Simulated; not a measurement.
**InPd (111): surface energy and levels**

The task, for InPd: relax the bulk, then compute energy, relaxation and work function or band edges of the (111) face.

Computed with an electronic-structure code (DFT PBE, scalar-relativistic, plane waves, PAW, unless a step's input says otherwise).

## Step 1: The system as given

It takes space group Pm-3m (No. 221, cubic). Conventional cell: a = 3.272 Å, b = 3.272 Å, c = 3.272 Å, α = 90.00°, β = 90.00°, γ = 90.00°. In (site symmetry m-3m) has 8 Pd at 2.83 Å as nearest neighbours. Around Pd (site symmetry m-3m) lie 8 In at 2.83 Å.

As a file:

```xyz
2
Lattice="3.2719 0.0000 0.0000 0.0000 3.2719 0.0000 0.0000 0.0000 3.2719" Properties=species:S:1:pos:R:3 pbc="T T T"
In    0.0000    0.0000    0.0000
Pd    1.6359    1.6359    1.6359
```

The structure comes from the Materials Project (structure only).

## Step 2: Probe: one point at the start

input.yaml reads:

```yaml
crystal:
  lattice:
    - [3.27188478, 0.0, 0.0]
    - [0.0, 3.27188478, 0.0]
    - [0.0, 0.0, 3.27188478]
  atoms:
    - { symbol: In, position: [0.0, 0.0, 0.0] }
    - { symbol: Pd, position: [0.5, 0.5, 0.5] }
basis:
  ecutwfc: 420
kpoints:
  mp_grid: { grid: [6, 6, 6] }
hamiltonian:
  xc: pbe
scf:
  occupations: { method: gaussian, width: 0.1 }
output:
  forces: true
  stress: true
  eigenvalues: true
```

Run with:

```console
$ dft run input.yaml --threads 2 --pin off --max-ram 5120MiB --backend cpu --events-out ev --progress --plain --runs-dir out
```

Log, cut to the lines that bear on the results:

```text
Warning: RAYON_NUM_THREADS=2 ignored (pool sized by the plan → 2); use --threads N
[...]
Pseudopotentials: kind: paw
Pseudopotential: In, paw, valence charge 13, recommended cutoff 420 eV (normal), In.paw
Pseudopotential: Pd, paw, valence charge 18, recommended cutoff 420 eV (normal), Pd.paw
Functional definition: PBE
[...]
Crystal: 2 atoms, lattice volume = 35.026 Å³
Basis set: ecut = 420 eV, 691 PW (Γ), exchange–correlation on 48×48×48 points (8 copies of the dense FFT grid, shifted against one another)
Bands: 20, of which v1, the nominal top of the filled ones, is band 16 counted from 1 (15 counted from 0)
Symmetry: 48 space group operations
Space group: Pm-3m (ITA 221), of the structure as read, at distance tolerance 3.3e-5 Å
[...]
SCF converged after 6 iterations
Free energy (F): -12571.631376 eV
[...]
E sigma→0 (E₀):  -12571.630175 eV
Entropy (-TS):   -0.002401 eV (-1.201 meV/atom)
Fermi energy:    16.782939 eV
[...]
--- Forces (eV/Å), atoms counted from 1 ---
  atom   1  In    -0.00000000    -0.00000000    -0.00000000
  atom   2  Pd     0.00000000     0.00000000     0.00000000
[...]
--- Stress (GPa, compression-positive) ---
        3.940782      -0.000000       0.000000
       -0.000000       3.940782       0.000000
        0.000000       0.000000       3.940782
  P = ⅓ Tr σ = 3.9408 GPa (39.408 kbar)
--- Band table (eV; the first three rows and the last of 20) ---
  k-point 0: bands = ["-67.8173", "-33.5630", "-33.5630", "-33.5630", "1.8173", "1.8173", "2.2265", "2.2265", "2.2265", "6.6955", "12.9031", "12.9031", "14.4418", "14.4418", "14.4418", "20.9823", "20.9823", "20.9823", "26.1650", "27.3267"]
[...]
```

It took 0.51 s on 2 threads of Intel Xeon Platinum 8488C (Sapphire Rapids), shared host; peak memory 0.33 GiB.

The probe gives pressure 3.9 GPa, largest force 0.00 eV/Å, gap on this mesh none (metal). The gap decides the next run's mesh: 14×14×14 points.

## Step 3: Full relaxation

input.yaml, as its differences from that of step 2:

```diff
@@ -11,3 +11,3 @@
 kpoints:
-  mp_grid: { grid: [6, 6, 6] }
+  mp_grid: { grid: [14, 14, 14] }
 hamiltonian:
@@ -20 +20,10 @@
   eigenvalues: true
+  write_density: true
+  write_potential: true
+  elf: true
+  volumetric_format: npy
+relax:
+  adjacent_minimum: "off"
+  f_tol: 0.005
+  max_steps: 80
+  cell: { stress_tol: 0.05 }
```

Run with:

```console
$ dft run input.yaml --threads 2 --pin off --max-ram 5120MiB --backend cpu --events-out ev --progress --plain --runs-dir out
```

Log:

```text
Warning: RAYON_NUM_THREADS=2 ignored (pool sized by the plan → 2); use --threads N
Engine: dft, x86_64-unknown-linux-gnu
[... 4 set-up lines as earlier in the session ...]
  parameter kappa = 0.804
  parameter beta = 0.06672455060314922
  exchange = pbe_x(kappa = kappa, mu = beta*pi^2/3)
  correlation = pbe_c(beta = beta)
Crystal: 2 atoms, lattice volume = 35.026 Å³
Basis set: ecut = 420 eV, 691 PW (Γ), exchange–correlation on 48×48×48 points (8 copies of the dense FFT grid, shifted against one another)
Bands: 20, of which v1, the nominal top of the filled ones, is band 16 counted from 1 (15 counted from 0)
[... 2 set-up lines as earlier in the session ...]
k-points: 120 of 2744
Non-local potential: In, projectors of the file, l = 0: 2, l = 1: 2, l = 2: 2, l = 3: 2
Non-local potential: Pd, projectors of the file, l = 0: 2, l = 1: 2, l = 2: 2, l = 3: 1
PAW form: soft (Blöchl's): semilocal exchange-correlation on the pseudo side does not see the compensation charge
PAW one-centre angular grid: In, 590 points (default); XC on 64 Gauss nodes
PAW one-centre angular grid: Pd, 590 points (default); XC on 64 Gauss nodes
Initial density: superposition of atomic densities (neutral atoms: chi_scale 0, normalization atom), corrected by the library's trained network
Initial wavefunctions: pseudopotential atomic-orbital guess
Functional: x = pbe(κ = 0.804, μ = 0.2195149727645171), c = pbe(β = 0.06672455060314922)
SCF iter   1: F=—  HF=-12571.660265 eV  |F-HF|=—  |Δ(HF+E_count)|=         —  Δρ=1.83e-3  dr2=1.03e-3  ethr=1.77e-3  ⟨swp⟩=5.7  Hψ=10664  notcnv=0
preconditioner: auto → none  [metal: Δε(μ)=0.017 eV  Ē_g=14.544 eV  σ=0.100 eV  W_gap=0.09  n_scr=6 (ndim 8)  ℏωp=30.1 eV  f_vac=0.000  D(μ)=0.69/eV (n_scr^D=0)  sad-step TF]
SCF iter   2: F=—  HF=-12571.660784 eV  |F-HF|=—  |Δ(HF+E_count)|=   5.19e-4  Δρ=1.19e-3  dr2=5.47e-4  ethr=3.32e-6  ⟨swp⟩=2.6  Hψ=4616  notcnv=0
SCF iter   3: F=—  HF=-12571.660725 eV  |F-HF|=—  |Δ(HF+E_count)|=   5.92e-5  Δρ=2.79e-4  dr2=1.47e-5  ethr=1.77e-6  ⟨swp⟩=2.0  Hψ=2978  notcnv=0
SCF iter   4: F=—  HF=-12571.660730 eV  |F-HF|=—  |Δ(HF+E_count)|=   5.44e-6  Δρ=5.98e-5  dr2=1.11e-6  ethr=4.75e-8  ⟨swp⟩=2.1  Hψ=4186  notcnv=0
iter 5 did not close the SCF: its close was put off for the readings that it lacked (scf_convergence_deferred on its scf_iter line)
SCF iter   5: F=-12571.660730 eV  HF=-12571.660730 eV  |F-HF|=6.13e-9  |Δ(HF+E_count)|=   2.42e-7  Δρ=8.48e-6  dr2=1.61e-8  ethr=3.57e-9  ⟨swp⟩=2.9  Hψ=4123  notcnv=0
SCF iter   6: F=-12571.660730 eV  HF=-12571.660730 eV  |F-HF|=1.66e-9  |Δ(HF+E_count)|=   6.02e-9  Δρ=2.88e-6  dr2=2.00e-9  ethr=5.19e-11  ⟨swp⟩=6.1  Hψ=13605  notcnv=0
SCF 1 converged in 6 iterations: F = -12571.660730 eV  dr2 = 2.00e-9
relax step   1: F+E_penalty+E_count = -12571.66073020 eV  Δ(F+E_penalty+E_count) = +0.000e0 eV  max|allowed force component| = 2.945e-29 eV/Å  Δτ_max = 0.0000 Å  P = +3.644 GPa  Ω = 35.026 Å³  (6 SCF iters, dr2 threshold 1.00e-7 eV, accepted)
Crystal: 2 atoms, lattice volume = 37.532 Å³
Basis set: ecut = 420 eV, 739 PW (Γ), exchange–correlation on 48×48×48 points (8 copies of the dense FFT grid, shifted against one another)
Initial density: handed on by an earlier stage of this run
Initial wavefunctions: those handed on with the density
iter 1 solved again at ethr=1.66e-4 eV; its pass at ethr=3.10e-3 eV (dr2=5.14e-2 eV) is discarded
SCF iter   1: F=—  HF=-12571.664110 eV  |F-HF|=—  |Δ(HF+E_count)|=         —  Δρ=9.34e-3  dr2=5.20e-2  ethr=1.66e-4  ⟨swp⟩=1.0  Hψ=13532  notcnv=0
preconditioner: auto → none  [metal: Δε(μ)=0.026 eV  Ē_g=14.048 eV  σ=0.100 eV  W_gap=0.15  n_scr=6 (ndim 8)  ℏωp=29.1 eV  f_vac=0.000  D(μ)=0.90/eV (n_scr^D=6)]
SCF iter   2: F=—  HF=-12571.654515 eV  |F-HF|=—  |Δ(HF+E_count)|=   9.59e-3  Δρ=2.75e-3  dr2=3.41e-3  ethr=1.66e-4  ⟨swp⟩=1.9  Hψ=2646  notcnv=0
SCF iter   3: F=—  HF=-12571.653815 eV  |F-HF|=—  |Δ(HF+E_count)|=   7.00e-4  Δρ=6.92e-4  dr2=2.11e-4  ethr=1.10e-5  ⟨swp⟩=1.3  Hψ=2470  notcnv=0
SCF iter   4: F=—  HF=-12571.653793 eV  |F-HF|=—  |Δ(HF+E_count)|=   2.20e-5  Δρ=8.61e-5  dr2=1.23e-6  ethr=6.81e-7  ⟨swp⟩=2.1  Hψ=2977  notcnv=0
SCF iter   5: F=—  HF=-12571.653810 eV  |F-HF|=—  |Δ(HF+E_count)|=   1.64e-5  Δρ=2.05e-5  dr2=1.34e-7  ethr=3.96e-9  ⟨swp⟩=2.0  Hψ=3934  notcnv=0
SCF iter   6: F=-12571.653810 eV  HF=-12571.653810 eV  |F-HF|=1.66e-9  |Δ(HF+E_count)|=   3.62e-8  Δρ=2.82e-6  dr2=3.12e-9  ethr=4.31e-10  ⟨swp⟩=6.1  Hψ=14496  notcnv=0
SCF 2 converged in 6 iterations: F = -12571.653810 eV  dr2 = 3.12e-9
relax step   2: F+E_penalty+E_count = -12571.65380958 eV  Δ(F+E_penalty+E_count) = +6.921e-3 eV  max|allowed force component| = 2.695e-30 eV/Å  Δτ_max = 0.0000 Å  P = -3.787 GPa  Ω = 37.532 Å³  energy of the carried Pulay correction = -1.194e-3 eV  (6 SCF iters, dr2 threshold 2.00e-7 eV, rejected (line search))
Crystal: 2 atoms, lattice volume = 36.212 Å³
iter 1 solved again at ethr=4.33e-5 eV; its pass at ethr=3.10e-3 eV (dr2=1.34e-2 eV) is discarded
SCF iter   1: F=—  HF=-12571.674557 eV  |F-HF|=—  |Δ(HF+E_count)|=         —  Δρ=4.91e-3  dr2=1.34e-2  ethr=4.33e-5  ⟨swp⟩=1.0  Hψ=13833  notcnv=0
preconditioner: auto → none  [metal: Δε(μ)=0.015 eV  Ē_g=14.287 eV  σ=0.100 eV  W_gap=0.08  n_scr=6 (ndim 8)  ℏωp=29.6 eV  f_vac=0.000  D(μ)=0.83/eV (n_scr^D=6)]
SCF iter   2: F=—  HF=-12571.672095 eV  |F-HF|=—  |Δ(HF+E_count)|=   2.46e-3  Δρ=1.44e-3  dr2=8.92e-4  ethr=4.33e-5  ⟨swp⟩=1.8  Hψ=2599  notcnv=0
SCF iter   3: F=—  HF=-12571.671902 eV  |F-HF|=—  |Δ(HF+E_count)|=   1.93e-4  Δρ=3.64e-4  dr2=5.80e-5  ethr=2.88e-6  ⟨swp⟩=1.2  Hψ=2442  notcnv=0
SCF iter   4: F=—  HF=-12571.671909 eV  |F-HF|=—  |Δ(HF+E_count)|=   7.04e-6  Δρ=4.29e-5  dr2=2.82e-7  ethr=1.87e-7  ⟨swp⟩=2.1  Hψ=2937  notcnv=0
SCF iter   5: F=—  HF=-12571.671908 eV  |F-HF|=—  |Δ(HF+E_count)|=   8.82e-7  Δρ=9.89e-6  dr2=2.87e-8  ethr=9.10e-10  ⟨swp⟩=2.1  Hψ=3923  notcnv=0
SCF iter   6: F=—  HF=-12571.671908 eV  |F-HF|=—  |Δ(HF+E_count)|=   6.87e-9  Δρ=1.65e-6  dr2=7.82e-10  ethr=9.27e-11  ⟨swp⟩=2.1  Hψ=3524  notcnv=0
SCF iter   7: F=-12571.671908 eV  HF=-12571.671908 eV  |F-HF|=3.64e-12  |Δ(HF+E_count)|=  2.55e-11  Δρ=1.90e-7  dr2=9.99e-12  ethr=1.00e-12  ⟨swp⟩=4.3  Hψ=11934  notcnv=0
SCF 3 converged in 7 iterations: F = -12571.671908 eV  dr2 = 9.99e-12
relax step   3: F+E_penalty+E_count = -12571.67190784 eV  Δ(F+E_penalty+E_count) = -1.118e-2 eV  max|allowed force component| = 9.401e-30 eV/Å  Δτ_max = 0.0000 Å  P = -0.314 GPa  Ω = 36.212 Å³  energy of the carried Pulay correction = -5.753e-4 eV  (7 SCF iters, accepted)
Crystal: 2 atoms, lattice volume = 36.109 Å³
iter 1 solved again at ethr=2.26e-7 eV; its pass at ethr=3.10e-3 eV (dr2=7.01e-5 eV) is discarded
SCF iter   1: F=—  HF=-12571.672060 eV  |F-HF|=—  |Δ(HF+E_count)|=         —  Δρ=3.80e-4  dr2=8.04e-5  ethr=2.26e-7  ⟨swp⟩=2.0  Hψ=12345  notcnv=0
preconditioner: auto → none  [metal: Δε(μ)=0.008 eV  Ē_g=14.310 eV  σ=0.100 eV  W_gap=0.04  n_scr=6 (ndim 8)  ℏωp=29.6 eV  f_vac=0.000  D(μ)=0.81/eV (n_scr^D=6)]
SCF iter   2: F=—  HF=-12571.672061 eV  |F-HF|=—  |Δ(HF+E_count)|=   8.52e-7  Δρ=1.12e-4  dr2=5.19e-6  ethr=2.26e-7  ⟨swp⟩=2.0  Hψ=2752  notcnv=0
SCF iter   3: F=—  HF=-12571.672059 eV  |F-HF|=—  |Δ(HF+E_count)|=   1.18e-6  Δρ=2.96e-5  dr2=4.02e-7  ethr=1.67e-8  ⟨swp⟩=1.1  Hψ=2417  notcnv=0
iter 4 did not close the SCF: its close was put off for the readings that it lacked (scf_convergence_deferred on its scf_iter line)
SCF iter   4: F=-12571.672059 eV  HF=-12571.672059 eV  |F-HF|=3.67e-10  |Δ(HF+E_count)|=   6.08e-8  Δρ=3.62e-6  dr2=2.01e-9  ethr=1.30e-9  ⟨swp⟩=2.1  Hψ=2837  notcnv=0
iter 5 did not close the SCF: its close was put off for the readings that it lacked (scf_convergence_deferred on its scf_iter line)
SCF iter   5: F=-12571.672059 eV  HF=-12571.672059 eV  |F-HF|=1.20e-10  |Δ(HF+E_count)|=   1.07e-9  Δρ=7.95e-7  dr2=1.81e-10  ethr=6.48e-12  ⟨swp⟩=2.0  Hψ=3760  notcnv=0
SCF iter   6: F=-12571.672059 eV  HF=-12571.672059 eV  |F-HF|=7.28e-12  |Δ(HF+E_count)|=  3.27e-11  Δρ=1.90e-7  dr2=7.43e-12  ethr=1.00e-12  ⟨swp⟩=4.8  Hψ=10912  notcnv=0
SCF 4 converged in 6 iterations: F = -12571.672059 eV  dr2 = 7.43e-12
relax step   4: F+E_penalty+E_count = -12571.67205943 eV  Δ(F+E_penalty+E_count) = -1.516e-4 eV  max|allowed force component| = 9.203e-30 eV/Å  Δτ_max = 0.0000 Å  P = -0.007 GPa  Ω = 36.109 Å³  energy of the carried Pulay correction = -5.263e-4 eV  (6 SCF iters, dr2 threshold 2.00e-7 eV, accepted)
Initial wavefunctions: pseudopotential atomic-orbital guess (no wavefunctions were taken with the density)
iter 1 solved again at ethr=3.12e-8 eV; its pass at ethr=3.10e-3 eV (dr2=9.68e-6 eV) is discarded
SCF iter   1: F=—  HF=-12571.672465 eV  |F-HF|=—  |Δ(HF+E_count)|=         —  Δρ=2.29e-4  dr2=6.60e-7  ethr=3.12e-8  ⟨swp⟩=3.3  Hψ=16824  notcnv=0
preconditioner: auto → none  [metal: Δε(μ)=0.011 eV  Ē_g=14.311 eV  σ=0.100 eV  W_gap=0.06  n_scr=6 (ndim 8)  ℏωp=29.6 eV  f_vac=0.000  D(μ)=0.81/eV (n_scr^D=6)]
SCF iter   2: F=—  HF=-12571.672531 eV  |F-HF|=—  |Δ(HF+E_count)|=   6.61e-5  Δρ=1.13e-4  dr2=1.47e-7  ethr=2.13e-9  ⟨swp⟩=2.5  Hψ=3887  notcnv=0
SCF iter   3: F=—  HF=-12571.672546 eV  |F-HF|=—  |Δ(HF+E_count)|=   1.43e-5  Δρ=1.76e-5  dr2=8.05e-9  ethr=4.74e-10  ⟨swp⟩=2.6  Hψ=3539  notcnv=0
SCF iter   4: F=—  HF=-12571.672546 eV  |F-HF|=—  |Δ(HF+E_count)|=   3.32e-7  Δρ=1.65e-6  dr2=2.07e-10  ethr=2.60e-11  ⟨swp⟩=2.6  Hψ=4515  notcnv=0
iter 5 did not close the SCF: its close was put off for the readings that it lacked (scf_convergence_deferred on its scf_iter line)
SCF iter   5: F=-12571.672546 eV  HF=-12571.672546 eV  |F-HF|=7.28e-12  |Δ(HF+E_count)|=   1.95e-9  Δρ=1.97e-7  dr2=1.01e-11  ethr=1.00e-12  ⟨swp⟩=2.0  Hψ=3568  notcnv=0
SCF iter   6: F=-12571.672546 eV  HF=-12571.672546 eV  |F-HF|=0.00e0  |Δ(HF+E_count)|=    0.00e0  Δρ=4.26e-8  dr2=2.85e-13  ethr=1.00e-12  ⟨swp⟩=4.0  Hψ=9700  notcnv=0
SCF 5 converged in 6 iterations: F = -12571.672546 eV  dr2 = 2.85e-13
relax step   5: F+E_penalty+E_count = -12571.67254589 eV  Δ(F+E_penalty+E_count) = -4.865e-4 eV  max|allowed force component| = 7.921e-30 eV/Å  Δτ_max = 0.0000 Å  P = -0.021 GPa  Ω = 36.109 Å³  stress off target by 2.09e-2 GPa  SCF on the basis re-selected at this cell (its energy is not comparable with the rows above)  (6 SCF iters)
basis re-selected at this cell: Δ(F+E_penalty+E_count) = -4.865e-4 eV, ΔP = -0.014 GPa vs the last step (what re-selecting the basis moved, of the pressure what is left beyond the Pulay correction that the steps carried, after the strain that the cell walked since its last selection, with what the two solves' SCF thresholds leave and, on support functions, any second-order correction that the steps lacked; it is no measure of the basis error at this ecutwfc). This SCF's stress stands 2.09e-2 GPa from its target on what of the cell is left free (relax.cell.stress_tol is 5.00e-2 GPa) and its largest allowed force component is 7.92e-30 eV/Å (relax.f_tol is 5.00e-3 eV/Å): within both
SCF converged after 6 iterations
Free energy (F): -12571.672546 eV
Harris-Foulkes:  -12571.672546 eV  (|F-HF|=0.00e0)
Internal energy: -12571.668479 eV  (E = F + TS)
E sigma→0 (E₀):  -12571.670512 eV
Entropy (-TS):   -0.004067 eV (-2.034 meV/atom)
Fermi energy:    16.135044 eV
--- Per-component energies (eV) ---
  E_band       = -161.762696
  E_kinetic    = 759.260268
  E_local      = -2961.480084  (includes V_loc(G=0)·N_el)
  E_nonlocal   = 585.166001
  E_hartree    = 1201.549270
  E_xc         = -384.357895
  E_vxc        = -311.602485  (∫ρ·V_xc dr)
  E_paw        = -7907.315666  (= ΣΔE_a)
  E_vpaw       = -636.205171  (= ΣTr[D̂ρ^β])
  E_aug_tail   = 0.000228  (compensation charges beyond the density's cutoff)
  E_ewald      = -3864.490601
  E_smearing   = -0.004067  (= −TS)
  E_closure    = 0.000000  (closes the sum)
  Σ components = -12571.672546   (vs F -12571.672546, Δ=0.00e0)
--- Forces (eV/Å), atoms counted from 1 ---
  atom   1  In    -0.00000000    -0.00000000    -0.00000000
  atom   2  Pd    -0.00000000     0.00000000    -0.00000000
  max |Σ_I F_I| component: 1.57e-29 eV/Å
--- Stress (GPa, compression-positive) ---
       -0.020858       0.000000      -0.000000
        0.000000      -0.020858       0.000000
       -0.000000       0.000000      -0.020858
  P = ⅓ Tr σ = -0.0209 GPa (-0.209 kbar)
--- Band table (eV; the first three rows and the last of 120) ---
  k-point 0: bands = ["-68.3414", "-34.0871", "-34.0871", "-34.0871", "1.2173", "1.2173", "1.5913", "1.5913", "1.5913", "6.2896", "12.4261", "12.4261", "13.8924", "13.8924", "13.8924", "20.2774", "20.2774", "20.2774", "25.1257", "26.4737"]
  k-point 1: bands = ["-68.3413", "-34.0885", "-34.0870", "-34.0870", "1.2198", "1.2334", "1.5864", "1.5864", "1.5927", "6.3688", "12.4276", "12.4400", "13.8344", "13.8344", "13.8893", "19.6858", "20.4342", "20.4342", "25.4137", "26.4487"]
  k-point 2: bands = ["-68.3411", "-34.0924", "-34.0868", "-34.0868", "1.2268", "1.2784", "1.5727", "1.5727", "1.5966", "6.6057", "12.4318", "12.4648", "13.6810", "13.6810", "13.8805", "18.4492", "20.8832", "20.8832", "25.6482", "26.3759"]
  k-point 119: bands = ["-68.3376", "-34.1100", "-34.1100", "-34.1100", "1.3430", "1.3430", "1.3430", "1.7854", "1.7854", "11.4239", "11.4239", "11.4239", "14.4806", "14.4806", "15.9052", "19.8596", "19.8596", "19.8596", "20.3802", "20.3802"]
--- Relaxed structure (4 steps of the walk, 3 accepted, 1 SCFs on fresh bases) ---
  F+E_penalty+E_count = -12571.67254589 eV   max|allowed force component| = 7.921e-30 eV/Å   (the final SCF, on the basis selected at the relaxed cell)
  cell:  # Å, volume = 36.1092 Å³
    - [3.3052635960886794, 8.024708101613482e-36, 2.4876595115001794e-34]
    - [8.024708101613482e-36, 3.3052635960886794, 0.0]
    - [1.2037062152420224e-34, 0.0, 3.3052635960886794]
  atoms:
    - { symbol: In, position: [-8.922599654247917e-48, 1.1153249567809896e-48, -6.691949740685938e-48] }
    - { symbol: Pd, position: [0.5, 0.5, 0.5] }
```

It took 9.6 s on 2 threads of Intel Xeon Platinum 8488C (Sapphire Rapids), shared host; peak memory 0.42 GiB.

The steps of the relaxation:

| step | E - E(step 1) (eV/cell) | largest force component (eV/Å) | pressure (GPa) | volume (Å³) |
| --- | --- | --- | --- | --- |
| 1 | 0.0000 | 0.0000 | 3.64 | 35.03 |
| 2 | 0.0069 | 0.0000 | -3.79 | 37.53 |
| 3 | -0.0112 | 0.0000 | -0.31 | 36.21 |
| 4 | -0.0113 | 0.0000 | -0.01 | 36.11 |
| 5 | -0.0118 | 0.0000 | -0.02 | 36.11 |

Step 1 is the start. Step 5 repeats the geometry before it on a plane-wave basis chosen anew for that cell, so its energy need not be comparable with the rows above. Step 2 was tried and not accepted.

|  | before | after | change |
| --- | --- | --- | --- |
| a (Å) | 3.272 | 3.305 | +1.0 % |
| b (Å) | 3.272 | 3.305 | +1.0 % |
| c (Å) | 3.272 | 3.305 | +1.0 % |
| volume (Å³/atom) | 17.51 | 18.05 | +3.1 % |
| shortest distance (Å) | 2.834 | 2.862 | +1.0 % |
| space group (0.01 Å) | Pm-3m | Pm-3m | same |

Forces and stress were held to the start's 48 operations: a distortion of lower symmetry was not tested.

Density in a lattice plane of the grid's cell (edges 3.31 and 3.31 Å, at 0.000 of the third edge), which holds In.

Ten even steps from ' ' (0.14 e/Å³) to '@' (13.09 e/Å³):
```
%%##**==::..                          ..::==**##
**++==--::..                          ..::--==++
----::::..                              ..::::--
........                                  ......
                                                
                                                
                                                
                                                
                                                
                                                
                                                
                                                
                                                
                                                
                                                
........                                  ......
----::::..                              ..::::--
**++==--::..                          ..::--==++
%%##**==::..                          ..::==**##
@@%%##++--..                          ..--++##%%
```
Columns run along the first of these edges and rows up along the second, over one cell in 24 and 20 even steps from the bottom left corner. Atoms in the plane (fractional): In at (1.00, 1.00).

ELF in the same plane.

Ten even steps from '0' (0.00) to '9' (0.26):
```
000147987789998778974100
001368987899999878986310
234689877899999877898643
667898878999999987889876
999988789999999998788999
888777899998889999877788
777788999888888899988777
888899998877777889999888
999999998777777789999999
999999988776667788999999
999999998777777789999999
888899998877777889999888
777788999888888899988777
888777899998889999877788
999988789999999998788999
667898878999999987889876
234689877899999877898643
001368987899999878986310
000147987789998778974100
000137987789998778973100
```
Columns run along the first of these edges and rows up along the second, over one cell in 24 and 20 even steps from the bottom left corner. Atoms in the plane (fractional): In at (1.00, 1.00).

Both are smooth fields of the valence electrons: close to the nuclei they are not physical.

## Step 4: The bulk in the cell of the plane

input.yaml reads:

```yaml
crystal:
  lattice:
    - [4.6743486048, 0.0, 0.0]
    - [-2.3371743024, 4.0481046379, 0.0]
    - [2.3371743024, 1.3493682126, 1.9082948269]
  atoms:
    - { symbol: In, position: [0.0, 0.0, 0.0] }
    - { symbol: Pd, position: [0.0, 0.5, 0.5] }
basis:
  ecutwfc: 420
kpoints:
  mp_grid: { grid: [9, 9, 18] }
hamiltonian:
  xc: pbe
scf:
  occupations: { method: gaussian, width: 0.1 }
output:
  forces: true
  stress: true
  eigenvalues: true
```

Run with:

```console
$ dft run input.yaml --threads 2 --pin off --max-ram 5120MiB --backend cpu --events-out ev --progress --plain --runs-dir out
```

Log, cut to the lines that bear on the results:

```text
Warning: RAYON_NUM_THREADS=2 ignored (pool sized by the plan → 2); use --threads N
[...]
[... 4 set-up lines as earlier in the session ...]
[...]
Crystal: 2 atoms, lattice volume = 36.109 Å³
[...]
--- Stress (GPa, compression-positive) ---
        0.148934      -0.000000       0.000000
        0.000000       0.148934      -0.000000
        0.000000      -0.000000       0.148934
  P = ⅓ Tr σ = 0.1489 GPa (1.489 kbar)
--- Band table (eV; the first three rows and the last of 70) ---
  k-point 0: bands = ["-68.3351", "-34.0813", "-34.0813", "-34.0813", "1.2199", "1.2199", "1.5940", "1.5940", "1.5940", "6.2901", "12.4293", "12.4293", "13.8968", "13.8968", "13.8968", "20.2781", "20.2781", "20.2781", "25.1268", "26.4752"]
[...]
```

It took 1.1 s on 2 threads of Intel Xeon Platinum 8488C (Sapphire Rapids), shared host; peak memory 0.38 GiB.

The bulk reference has the slab's in-plane cell, mesh and smearing. Its energy with the smearing taken to zero: -6285.8316 eV/atom.

(Part 1 of 4 ends here.)
